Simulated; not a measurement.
# CsBe3Ag: one candidate of a structure search, part 2 of 3

Aim: relax a trial structure of CsBe3Ag and see where it ends, then test the end with a random kick.

DFT PBE, scalar-relativistic, plane waves, PAW.

## 4. Relaxation on the finer mesh

The end of the coarse run is made exact in the group found at a tolerance of 0.06 Å and reduced to its primitive cell, now 5 atoms.

input.yaml

```yaml
crystal:
  lattice:
    - [4.7280218904, 0.0, 0.0]
    - [0.0, 4.7280218904, 0.0]
    - [0.0, 0.0, 4.7280218904]
  atoms:
    - { symbol: Cs, position: [0.5, 0.5, 0.5] }
    - { symbol: Be, position: [0.5, 0.0, 0.0] }
    - { symbol: Be, position: [0.0, 0.0, 0.5] }
    - { symbol: Be, position: [0.0, 0.5, 0.0] }
    - { symbol: Ag, position: [0.0, 0.0, 0.0] }
basis:
  ecutwfc: 420
kpoints:
  mp_grid: { grid: [8, 8, 8] }
hamiltonian:
  xc: pbe
scf:
  occupations: { method: gaussian, width: 0.02 }
output:
  forces: true
  stress: true
  eigenvalues: true
relax:
  adjacent_minimum: "off"
  f_tol: 0.01
  max_steps: 80
  cell: { stress_tol: 0.05 }
```

Command:

```console
dft run input.yaml --threads 1 --pin off --max-ram 2560MiB --backend cpu --events-out ev --progress --plain --runs-dir out
```

Log:

```text
Warning: RAYON_NUM_THREADS=1 ignored (pool sized by the plan → 1); use --threads N
Engine: dft, x86_64-unknown-linux-gnu
Pseudopotentials: kind: paw
Pseudopotential: Cs, paw, valence charge 9, recommended cutoff 420 eV (normal), Cs.paw
Pseudopotential: Be, paw, valence charge 2, recommended cutoff 420 eV (normal), Be.paw
Pseudopotential: Ag, paw, valence charge 19, recommended cutoff 420 eV (normal), Ag.paw
Functional definition: PBE
  parameter kappa = 0.804
  parameter beta = 0.06672455060314922
  exchange = pbe_x(kappa = kappa, mu = beta*pi^2/3)
  correlation = pbe_c(beta = beta)
Crystal: 5 atoms, lattice volume = 105.691 Å³
Basis set: ecut = 420 eV, 2103 PW (Γ), exchange–correlation on 64×64×64 points (8 copies of the dense FFT grid, shifted against one another)
Bands: 22, of which v1, the nominal top of the filled ones, is band 17 counted from 1 (16 counted from 0)
Symmetry: 48 space group operations
Space group: Pm-3m (ITA 221), of the structure as read, at distance tolerance 4.7e-5 Å
k-points: 35 of 512
Non-local potential: Cs, projectors of the file, l = 0: 3, l = 1: 2, l = 2: 2, l = 3: 2
Non-local potential: Be, projectors of the file, l = 0: 2, l = 1: 2, l = 2: 1
Non-local potential: Ag, projectors of the file, l = 0: 3, l = 1: 2, l = 2: 2, l = 3: 1
PAW form: soft (Blöchl's): semilocal exchange-correlation on the pseudo side does not see the compensation charge
PAW one-centre angular grid: Cs, 194 points (default); XC on 64 Gauss nodes
PAW one-centre angular grid: Be, 110 points (default); XC on 64 Gauss nodes
PAW one-centre angular grid: Ag, 590 points (default); XC on 64 Gauss nodes
Initial density: superposition of atomic densities (neutral atoms: chi_scale 0, normalization atom), corrected by the library's trained network
Initial wavefunctions: pseudopotential atomic-orbital guess
Functional: x = pbe(κ = 0.804, μ = 0.2195149727645171), c = pbe(β = 0.06672455060314922)
SCF iter   1: F=—  HF=-13535.223024 eV  |F-HF|=—  |Δ(HF+E_count)|=         —  Δρ=6.18e-3  dr2=4.80e-2  ethr=1.77e-3  ⟨swp⟩=7.3  Hψ=3945  notcnv=0
preconditioner: auto → Resta (q_TF=auto, 2.258 Å⁻¹)  ε∞=6.5  [insulator: Δε(μ)=0.147 eV  Ē_g=7.559 eV  σ=0.020 eV  W_gap=0.82  n_scr=18 (ndim 8)  ℏωp=17.7 eV  f_vac=0.000  D(μ)=2.47/eV (n_scr^D=18)  ε∞_Penn≈6.5]
SCF iter   2: F=—  HF=-13535.215232 eV  |F-HF|=—  |Δ(HF+E_count)|=   7.79e-3  Δρ=2.34e-3  dr2=9.22e-3  ethr=1.41e-4  ⟨swp⟩=2.0  Hψ=1496  notcnv=0  defer=25
SCF iter   3: F=—  HF=-13535.214226 eV  |F-HF|=—  |Δ(HF+E_count)|=   1.01e-3  Δρ=1.25e-3  dr2=3.28e-3  ethr=2.71e-5  ⟨swp⟩=2.2  Hψ=1172  notcnv=0  defer=33
SCF iter   4: F=—  HF=-13535.214034 eV  |F-HF|=—  |Δ(HF+E_count)|=   1.92e-4  Δρ=4.65e-4  dr2=4.41e-4  ethr=9.64e-6  ⟨swp⟩=2.0  Hψ=844  notcnv=0  defer=33
SCF iter   5: F=—  HF=-13535.214054 eV  |F-HF|=—  |Δ(HF+E_count)|=   2.02e-5  Δρ=9.22e-5  dr2=1.52e-5  ethr=1.30e-6  ⟨swp⟩=2.0  Hψ=909  notcnv=0  defer=33
SCF iter   6: F=—  HF=-13535.214422 eV  |F-HF|=—  |Δ(HF+E_count)|=   3.68e-4  Δρ=1.20e-5  dr2=1.96e-7  ethr=4.48e-8  ⟨swp⟩=2.0  Hψ=1152  notcnv=0  defer=33
SCF iter   7: F=-13535.214422 eV  HF=-13535.214422 eV  |F-HF|=6.48e-9  |Δ(HF+E_count)|=   1.86e-7  Δρ=1.94e-6  dr2=4.96e-9  ethr=2.94e-10  ⟨swp⟩=8.3  Hψ=3446  notcnv=0
SCF 1 converged in 7 iterations: F = -13535.214422 eV  dr2 = 4.96e-9
relax step   1: F+E_penalty+E_count = -13535.21442236 eV  Δ(F+E_penalty+E_count) = +0.000e0 eV  max|allowed force component| = 3.915e-30 eV/Å  Δτ_max = 0.0000 Å  P = -0.235 GPa  Ω = 105.691 Å³  (7 SCF iters, dr2 threshold 1.00e-7 eV, accepted)
Crystal: 5 atoms, lattice volume = 105.098 Å³
Initial density: handed on by an earlier stage of this run
Initial wavefunctions: those handed on with the density
iter 1 solved again at ethr=2.54e-6 eV; its pass at ethr=3.10e-3 eV (dr2=8.65e-4 eV) is discarded
SCF iter   1: F=—  HF=-13535.214827 eV  |F-HF|=—  |Δ(HF+E_count)|=         —  Δρ=8.73e-4  dr2=1.22e-3  ethr=2.54e-6  ⟨swp⟩=2.3  Hψ=4079  notcnv=0
preconditioner: auto → Resta (q_TF=auto, 2.261 Å⁻¹)  ε∞=6.4  [insulator: Δε(μ)=0.147 eV  Ē_g=7.626 eV  σ=0.020 eV  W_gap=0.75  n_scr=18 (ndim 8)  ℏωp=17.7 eV  f_vac=0.000  D(μ)=2.14/eV (n_scr^D=18)  ε∞_Penn≈6.4]
SCF iter   2: F=—  HF=-13535.214582 eV  |F-HF|=—  |Δ(HF+E_count)|=   2.45e-4  Δρ=4.05e-4  dr2=9.70e-5  ethr=2.54e-6  ⟨swp⟩=2.2  Hψ=1194  notcnv=0
SCF iter   3: F=—  HF=-13535.214912 eV  |F-HF|=—  |Δ(HF+E_count)|=   3.31e-4  Δρ=1.42e-4  dr2=1.71e-5  ethr=2.85e-7  ⟨swp⟩=2.0  Hψ=1200  notcnv=0
SCF iter   4: F=—  HF=-13535.214909 eV  |F-HF|=—  |Δ(HF+E_count)|=   3.68e-6  Δρ=2.40e-5  dr2=9.03e-7  ethr=5.03e-8  ⟨swp⟩=2.4  Hψ=1205  notcnv=0
SCF iter   5: F=-13535.214909 eV  HF=-13535.214909 eV  |F-HF|=1.10e-8  |Δ(HF+E_count)|=   3.93e-8  Δρ=6.67e-6  dr2=4.97e-8  ethr=4.05e-10  ⟨swp⟩=5.7  Hψ=3303  notcnv=0
SCF 2 converged in 5 iterations: F = -13535.214909 eV  dr2 = 4.97e-8
relax step   2: F+E_penalty+E_count = -13535.21490865 eV  Δ(F+E_penalty+E_count) = -4.863e-4 eV  max|allowed force component| = 8.398e-31 eV/Å  Δτ_max = 0.0000 Å  P = +0.010 GPa  Ω = 105.098 Å³  energy of the carried Pulay correction = +6.902e-5 eV  (5 SCF iters, dr2 threshold 1.38e-7 eV, accepted)
Initial wavefunctions: pseudopotential atomic-orbital guess (no wavefunctions were taken with the density)
iter 1 solved again at ethr=3.83e-8 eV; its pass at ethr=3.10e-3 eV (dr2=1.30e-5 eV) is discarded
SCF iter   1: F=—  HF=-13535.214489 eV  |F-HF|=—  |Δ(HF+E_count)|=         —  Δρ=8.34e-6  dr2=4.44e-8  ethr=3.83e-8  ⟨swp⟩=3.3  Hψ=6084  notcnv=0
preconditioner: auto → Resta (q_TF=auto, 2.261 Å⁻¹)  ε∞=6.4  [insulator: Δε(μ)=0.147 eV  Ē_g=7.639 eV  σ=0.020 eV  W_gap=0.75  n_scr=18 (ndim 8)  ℏωp=17.7 eV  f_vac=0.000  D(μ)=2.14/eV (n_scr^D=18)  ε∞_Penn≈6.4]
SCF iter   2: F=—  HF=-13535.214835 eV  |F-HF|=—  |Δ(HF+E_count)|=   3.45e-4  Δρ=4.63e-6  dr2=1.55e-8  ethr=1.31e-10  ⟨swp⟩=2.0  Hψ=1226  notcnv=0
SCF iter   3: F=—  HF=-13535.214835 eV  |F-HF|=—  |Δ(HF+E_count)|=   8.53e-9  Δρ=1.93e-6  dr2=4.67e-9  ethr=4.56e-11  ⟨swp⟩=2.3  Hψ=1032  notcnv=0
SCF iter   4: F=—  HF=-13535.214835 eV  |F-HF|=—  |Δ(HF+E_count)|=   2.63e-9  Δρ=9.41e-7  dr2=6.39e-10  ethr=1.37e-11  ⟨swp⟩=2.0  Hψ=1179  notcnv=0
SCF iter   5: F=—  HF=-13535.214835 eV  |F-HF|=—  |Δ(HF+E_count)|=  1.67e-10  Δρ=3.16e-7  dr2=6.09e-11  ethr=1.88e-12  ⟨swp⟩=2.9  Hψ=1462  notcnv=0
SCF iter   6: F=-13535.214835 eV  HF=-13535.214835 eV  |F-HF|=7.28e-12  |Δ(HF+E_count)|=  5.09e-11  Δρ=7.48e-8  dr2=3.25e-12  ethr=1.00e-12  ⟨swp⟩=4.0  Hψ=2363  notcnv=0
SCF 3 converged in 6 iterations: F = -13535.214835 eV  dr2 = 3.25e-12
relax step   3: F+E_penalty+E_count = -13535.21483466 eV  Δ(F+E_penalty+E_count) = +7.399e-5 eV  max|allowed force component| = 1.678e-30 eV/Å  Δτ_max = 0.0000 Å  P = +0.010 GPa  Ω = 105.098 Å³  stress off target by 1.02e-2 GPa  SCF on the basis re-selected at this cell (its energy is not comparable with the rows above)  (6 SCF iters)
basis re-selected at this cell: Δ(F+E_penalty+E_count) = +7.399e-5 eV, ΔP = +0.000 GPa vs the last step (what re-selecting the basis moved, of the pressure what is left beyond the Pulay correction that the steps carried, after the strain that the cell walked since its last selection, with what the two solves' SCF thresholds leave and, on support functions, any second-order correction that the steps lacked; it is no measure of the basis error at this ecutwfc). This SCF's stress stands 1.02e-2 GPa from its target on what of the cell is left free (relax.cell.stress_tol is 5.00e-2 GPa) and its largest allowed force component is 1.68e-30 eV/Å (relax.f_tol is 1.00e-2 eV/Å): within both
SCF converged after 6 iterations
Free energy (F): -13535.214835 eV
Harris-Foulkes:  -13535.214835 eV  (|F-HF|=7.28e-12)
Internal energy: -13535.214407 eV  (E = F + TS)
E sigma→0 (E₀):  -13535.214621 eV
Entropy (-TS):   -0.000428 eV (-0.086 meV/atom)
Fermi energy:    7.347898 eV
--- Per-component energies (eV) ---
  E_band       = -452.570516
  E_kinetic    = 715.041809
  E_local      = -4118.820525  (includes V_loc(G=0)·N_el)
  E_nonlocal   = 120.443375
  E_hartree    = 1838.498476
  E_xc         = -414.114968
  E_vxc        = -418.355027  (∫ρ·V_xc dr)
  E_paw        = -9141.905083  (= ΣΔE_a)
  E_vpaw       = -427.877473  (= ΣTr[D̂ρ^β])
  E_aug_tail   = 0.000310  (compensation charges beyond the density's cutoff)
  E_ewald      = -2534.357802
  E_smearing   = -0.000428  (= −TS)
  E_closure    = -0.000000  (closes the sum)
  Σ components = -13535.214835   (vs F -13535.214835, Δ=0.00e0)
--- Forces (eV/Å), atoms counted from 1 ---
  atom   1  Cs     0.00000000     0.00000000     0.00000000
  atom   2  Be    -0.00000000     0.00000000    -0.00000000
  atom   3  Be     0.00000000     0.00000000     0.00000000
  atom   4  Be     0.00000000     0.00000000     0.00000000
  atom   5  Ag     0.00000000    -0.00000000    -0.00000000
  max |Σ_I F_I| component: 2.13e-30 eV/Å
--- Stress (GPa, compression-positive) ---
        0.010228      -0.000000       0.000000
       -0.000000       0.010228      -0.000000
        0.000000      -0.000000       0.010228
  P = ⅓ Tr σ = 0.0102 GPa (0.102 kbar)
--- Band table (eV; the first three rows and the last of 35) ---
  k-point 0: bands = ["-85.9851", "-49.3857", "-49.3857", "-49.3857", "-14.5891", "-1.5452", "-1.5452", "-1.5452", "0.9934", "1.2696", "1.2696", "2.0081", "2.0081", "2.0081", "6.8687", "6.8687", "6.8687", "7.4907", "7.4907", "10.4986", "10.4986", "10.4986"]
  k-point 1: bands = ["-85.9851", "-49.3857", "-49.3857", "-49.3856", "-14.5860", "-1.6644", "-1.5362", "-1.5362", "1.1740", "1.2752", "1.2906", "2.0004", "2.0004", "2.0093", "6.1092", "6.8401", "6.8401", "7.5230", "8.1463", "10.2281", "10.2758", "10.2758"]
  k-point 2: bands = ["-85.9851", "-49.3856", "-49.3856", "-49.3856", "-14.5784", "-1.9116", "-1.5142", "-1.5142", "1.2886", "1.3376", "1.6274", "1.9826", "1.9826", "2.0124", "5.0720", "6.7473", "6.7473", "7.6161", "9.0418", "9.6986", "10.0768", "10.0768"]
  k-point 34: bands = ["-85.9851", "-49.3855", "-49.3855", "-49.3855", "-14.5270", "-1.9053", "-1.9053", "-1.9053", "1.4295", "1.4295", "1.9208", "1.9208", "1.9208", "3.3297", "4.4290", "4.4290", "4.4290", "8.7912", "8.7912", "8.7912", "13.0591", "13.0591"]
--- Relaxed structure (2 steps of the walk, 2 accepted, 1 SCFs on fresh bases) ---
  F+E_penalty+E_count = -13535.21483466 eV   max|allowed force component| = 1.678e-30 eV/Å   (the final SCF, on the basis selected at the relaxed cell)
  cell:  # Å, volume = 105.0985 Å³
    - [4.719168540657051, -4.81482486096809e-35, 3.209883240645393e-35]
    - [-3.0493890786131233e-34, 4.719168540657051, 0.0]
    - [3.209883240645393e-35, 0.0, 4.719168540657051]
  atoms:
    - { symbol: Cs, position: [0.5, 0.5, 0.5] }
    - { symbol: Be, position: [0.5, 7.160338528131754e-38, -2.651977232641363e-38] }
    - { symbol: Be, position: [1.400243978834672e-36, 1.113830437709398e-37, 0.5] }
    - { symbol: Be, position: [1.4002439788346653e-36, 0.5, 7.955931697924272e-38] }
    - { symbol: Ag, position: [9.759276216120439e-37, -2.333739964724453e-37, -2.6519772326414236e-37] }
```

It took 9.1 s on 1 thread of Intel Xeon 6975P-C (Granite Rapids), shared host; peak memory 0.48 GiB.

Relaxation path:

| step | energy from step 1 (eV/cell) | largest force component (eV/Å) | pressure (GPa) | volume (Å³) |
| --- | --- | --- | --- | --- |
| 1 | 0.0000 | 0.0000 | -0.23 | 105.69 |
| 2 | -0.0005 | 0.0000 | 0.01 | 105.10 |
| 3 | -0.0004 | 0.0000 | 0.01 | 105.10 |

Step 1 is the start. Step 3 repeats the geometry before it on a plane-wave basis chosen anew for that cell, so its energy need not be comparable with the rows above.

|  | before | after | change |
| --- | --- | --- | --- |
| a (Å) | 4.728 | 4.719 | -0.2 % |
| b (Å) | 4.728 | 4.719 | -0.2 % |
| c (Å) | 4.728 | 4.719 | -0.2 % |
| volume (Å³/atom) | 21.14 | 21.02 | -0.6 % |
| shortest distance (Å) | 2.364 | 2.360 | -0.2 % |
| space group (0.01 Å) | Pm-3m | Pm-3m | same |

The run keeps the 48 symmetry operations of the start, so it could not have lowered the symmetry.

## 5. Changed: hubbard.sites [{species: Ag, l: d, u_eff: 1.0}], hubbard.double_counting amf, preconditioner kerker, dr2_threshold 1.0e-09

input.yaml

```yaml
crystal:
  lattice:
    - [4.7191685407, 0.0, 0.0]
    - [0.0, 4.7191685407, 0.0]
    - [0.0, 0.0, 4.7191685407]
  atoms:
    - { symbol: Cs, position: [0.5, 0.5, 0.5] }
    - { symbol: Be, position: [0.5, 0.0, 0.0] }
    - { symbol: Be, position: [0.0, 0.0, 0.5] }
    - { symbol: Be, position: [0.0, 0.5, 0.0] }
    - { symbol: Ag, position: [0.0, 0.0, 0.0] }
basis:
  ecutwfc: 420
kpoints:
  mp_grid: { grid: [8, 8, 8] }
hamiltonian:
  xc: pbe
  hubbard: { sites: [{ species: Ag, l: d, u_eff: 1.0 }], double_counting: amf }
scf:
  occupations: { method: gaussian, width: 0.02 }
  mixing: { preconditioner: kerker }
  convergence: { dr2_threshold: 1.0e-09 }
output:
  forces: true
  eigenvalues: true
  stress: true
```

Command:

```console
dft run input.yaml --threads 1 --pin off --max-ram 2560MiB --backend cpu --events-out ev --progress --plain --runs-dir out
```

Log (excerpt; [...] marks lines left out):

```text
Warning: output.stress: scf.convergence.dr2_threshold = 1e-9 eV is looser than the 5e-10 eV advised for a printed stress (1e-10 eV for each atom of the cell: 5). What an SCF threshold leaves in a stress goes as its square root, and in the free energy as the threshold itself, and one [...]
Warning: RAYON_NUM_THREADS=1 ignored (pool sized by the plan → 1); use --threads N
[...]
--- Forces (eV/Å), atoms counted from 1 ---
  atom   1  Cs     0.00000000    -0.00000000    -0.00000000
  atom   2  Be    -0.00000000     0.00000000    -0.00000000
  atom   3  Be    -0.00000000     0.00000000     0.00000000
  atom   4  Be    -0.00000000     0.00000000    -0.00000000
  atom   5  Ag    -0.00000000    -0.00000000    -0.00000000
[...]
--- Stress (GPa, compression-positive) ---
        0.010548      -0.000000       0.000000
       -0.000000       0.010548       0.000000
        0.000000       0.000000       0.010548
  P = ⅓ Tr σ = 0.0105 GPa (0.105 kbar)
--- Band table (eV; the first three rows and the last of 35) ---
[... band rows left out ...]
[...]
Occupation matrices written to <dir>
```

Wall time 5.4 s (1 thread of Intel Xeon 6975P-C (Granite Rapids), shared host); peak memory 0.48 GiB.

| run | ending | energy change | pressure (GPa) | gap (eV) | force (eV/Å) | cycles | time |
| --- | --- | --- | --- | --- | --- | --- | --- |
| step 4 | converged | 0 | 0.0 | 0.00 | 0.00 | - | 9.1 s |
| variant | converged | -0.2 meV/atom (Hubbard term changed: no physical gain or loss) | 0.0 | 0.00 | 0.00 | 11 | 5.4 s |

Changing the Hubbard U, double counting of the Hubbard term, mixing and convergence setting leaves the energy as it was (-0.2 meV/atom).

## 6. Relaxation repeated from the relaxed cell

input.yaml: that of step 4 with these lines changed.

```diff
@@ -2,5 +2,5 @@
   lattice:
-    - [4.7280218904, 0.0, 0.0]
-    - [0.0, 4.7280218904, 0.0]
-    - [0.0, 0.0, 4.7280218904]
+    - [4.7191685407, 0.0, 0.0]
+    - [0.0, 4.7191685407, 0.0]
+    - [0.0, 0.0, 4.7191685407]
   atoms:
@@ -18,3 +18,3 @@
 scf:
-  occupations: { method: gaussian, width: 0.02 }
+  occupations: { method: gaussian, width: 0.1 }
 output:
```

Command:

```console
dft run input.yaml --threads 1 --pin off --max-ram 2560MiB --backend cpu --events-out ev --progress --plain --runs-dir out
```

Log (excerpt; [...] marks lines left out):

```text
Warning: RAYON_NUM_THREADS=1 ignored (pool sized by the plan → 1); use --threads N
[...]
[... 5 set-up lines as earlier in the session ...]
[...]
Crystal: 5 atoms, lattice volume = 105.098 Å³
[...]
  F+E_penalty+E_count = -13535.21689768 eV   max|allowed force component| = 1.273e-29 eV/Å   (the final SCF, on the basis selected at the relaxed cell)
  cell:  # Å, volume = 105.0985 Å³
    - [4.7191685407, 0.0, 0.0]
    - [0.0, 4.7191685407, 0.0]
    - [0.0, 0.0, 4.7191685407]
  atoms:
    - { symbol: Cs, position: [0.5, 0.5, 0.5] }
    - { symbol: Be, position: [0.5, 0.0, 0.0] }
    - { symbol: Be, position: [0.0, 0.0, 0.5] }
    - { symbol: Be, position: [0.0, 0.5, 0.0] }
    - { symbol: Ag, position: [0.0, 0.0, 0.0] }
```

Run time: 6.5 s. Hardware: 1 thread of Intel Xeon 6975P-C (Granite Rapids), shared host; peak memory 0.47 GiB.

The steps of the relaxation:

| step | E - E(step 1) (eV/cell) | largest force component (eV/Å) | pressure (GPa) | volume (Å³) |
| --- | --- | --- | --- | --- |
| 1 | 0.0000 | 0.0000 | 0.00 | 105.10 |
| 2 | 0.0000 | 0.0000 | 0.00 | 105.10 |

Step 1 is the start. Step 2 repeats the geometry before it on a plane-wave basis chosen anew for that cell, so its energy need not be comparable with the rows above.

|  | before | after | change |
| --- | --- | --- | --- |
| a (Å) | 4.719 | 4.719 | 0.0 % |
| b (Å) | 4.719 | 4.719 | 0.0 % |
| c (Å) | 4.719 | 4.719 | 0.0 % |
| volume (Å³/atom) | 21.02 | 21.02 | 0.0 % |
| shortest distance (Å) | 2.360 | 2.360 | 0.0 % |
| space group (0.01 Å) | Pm-3m | Pm-3m | same |

Forces and stress were held to the start's 48 operations: a distortion of lower symmetry was not tested.

## 7. Kick test: the unmoved cell on a coarse mesh

input.yaml

```yaml
crystal:
  lattice:
    - [0.0, 4.7191685407, 0.0]
    - [0.0, 0.0, 4.7191685407]
    - [9.4383370814, 0.0, 0.0]
  atoms:
    - { symbol: Cs, position: [0.5, 0.5, 0.25] }
    - { symbol: Cs, position: [0.5, 0.5, 0.75] }
    - { symbol: Be, position: [0.0, 0.0, 0.25] }
    - { symbol: Be, position: [0.0, 0.0, 0.75] }
    - { symbol: Be, position: [0.0, 0.5, 0.0] }
    - { symbol: Be, position: [0.0, 0.5, 0.5] }
    - { symbol: Be, position: [0.5, 0.0, 0.0] }
    - { symbol: Be, position: [0.5, 0.0, 0.5] }
    - { symbol: Ag, position: [0.0, 0.0, 0.0] }
    - { symbol: Ag, position: [0.0, 0.0, 0.5] }
basis:
  ecutwfc: 420
kpoints:
  mp_grid: { grid: [6, 6, 4] }
hamiltonian:
  xc: pbe
scf:
  occupations: { method: gaussian, width: 0.2 }
  lower_state_search: "off"
output:
  forces: true
  stress: true
  eigenvalues: true
```

Command:

```console
dft run input.yaml --threads 1 --pin off --max-ram 2560MiB --backend cpu --events-out ev --progress --plain --runs-dir out
```

Log (excerpt; [...] marks lines left out):

```text
[...]
SCF converged after 7 iterations
Free energy (F): -27070.437360 eV
[...]
E sigma→0 (E₀):  -27070.418623 eV
Entropy (-TS):   -0.037475 eV (-3.748 meV/atom)
Fermi energy:    7.325054 eV
[...]
--- Forces (eV/Å), atoms counted from 1 ---
  atom   1  Cs     0.00000000     0.00000000     0.00000000
  atom   2  Cs     0.00000000     0.00000000     0.00000000
  atom   3  Be     0.00000000     0.00000000     0.00000000
[...]
  atom   5  Be     0.00000000    -0.00000000    -0.00000000
  atom   6  Be     0.00000000    -0.00000000    -0.00000000
  atom   7  Be     0.00000000    -0.00000000     0.00000000
  atom   8  Be     0.00000000     0.00000000     0.00000000
[...]
--- Stress (GPa, compression-positive) ---
        0.049208       0.000000       0.000000
        0.000000      -0.016692      -0.000000
        0.000000       0.000000      -0.016692
  P = ⅓ Tr σ = 0.0053 GPa (0.053 kbar)
--- Band table (eV; the first three rows and the last of 30) ---
[...]
```

Run time: 8.7 s. Hardware: 1 thread of Intel Xeon 6975P-C (Granite Rapids), shared host; peak memory 0.61 GiB.

The cell holds 10 atoms, 2 times the relaxed one.

[end of part 2 of 3]
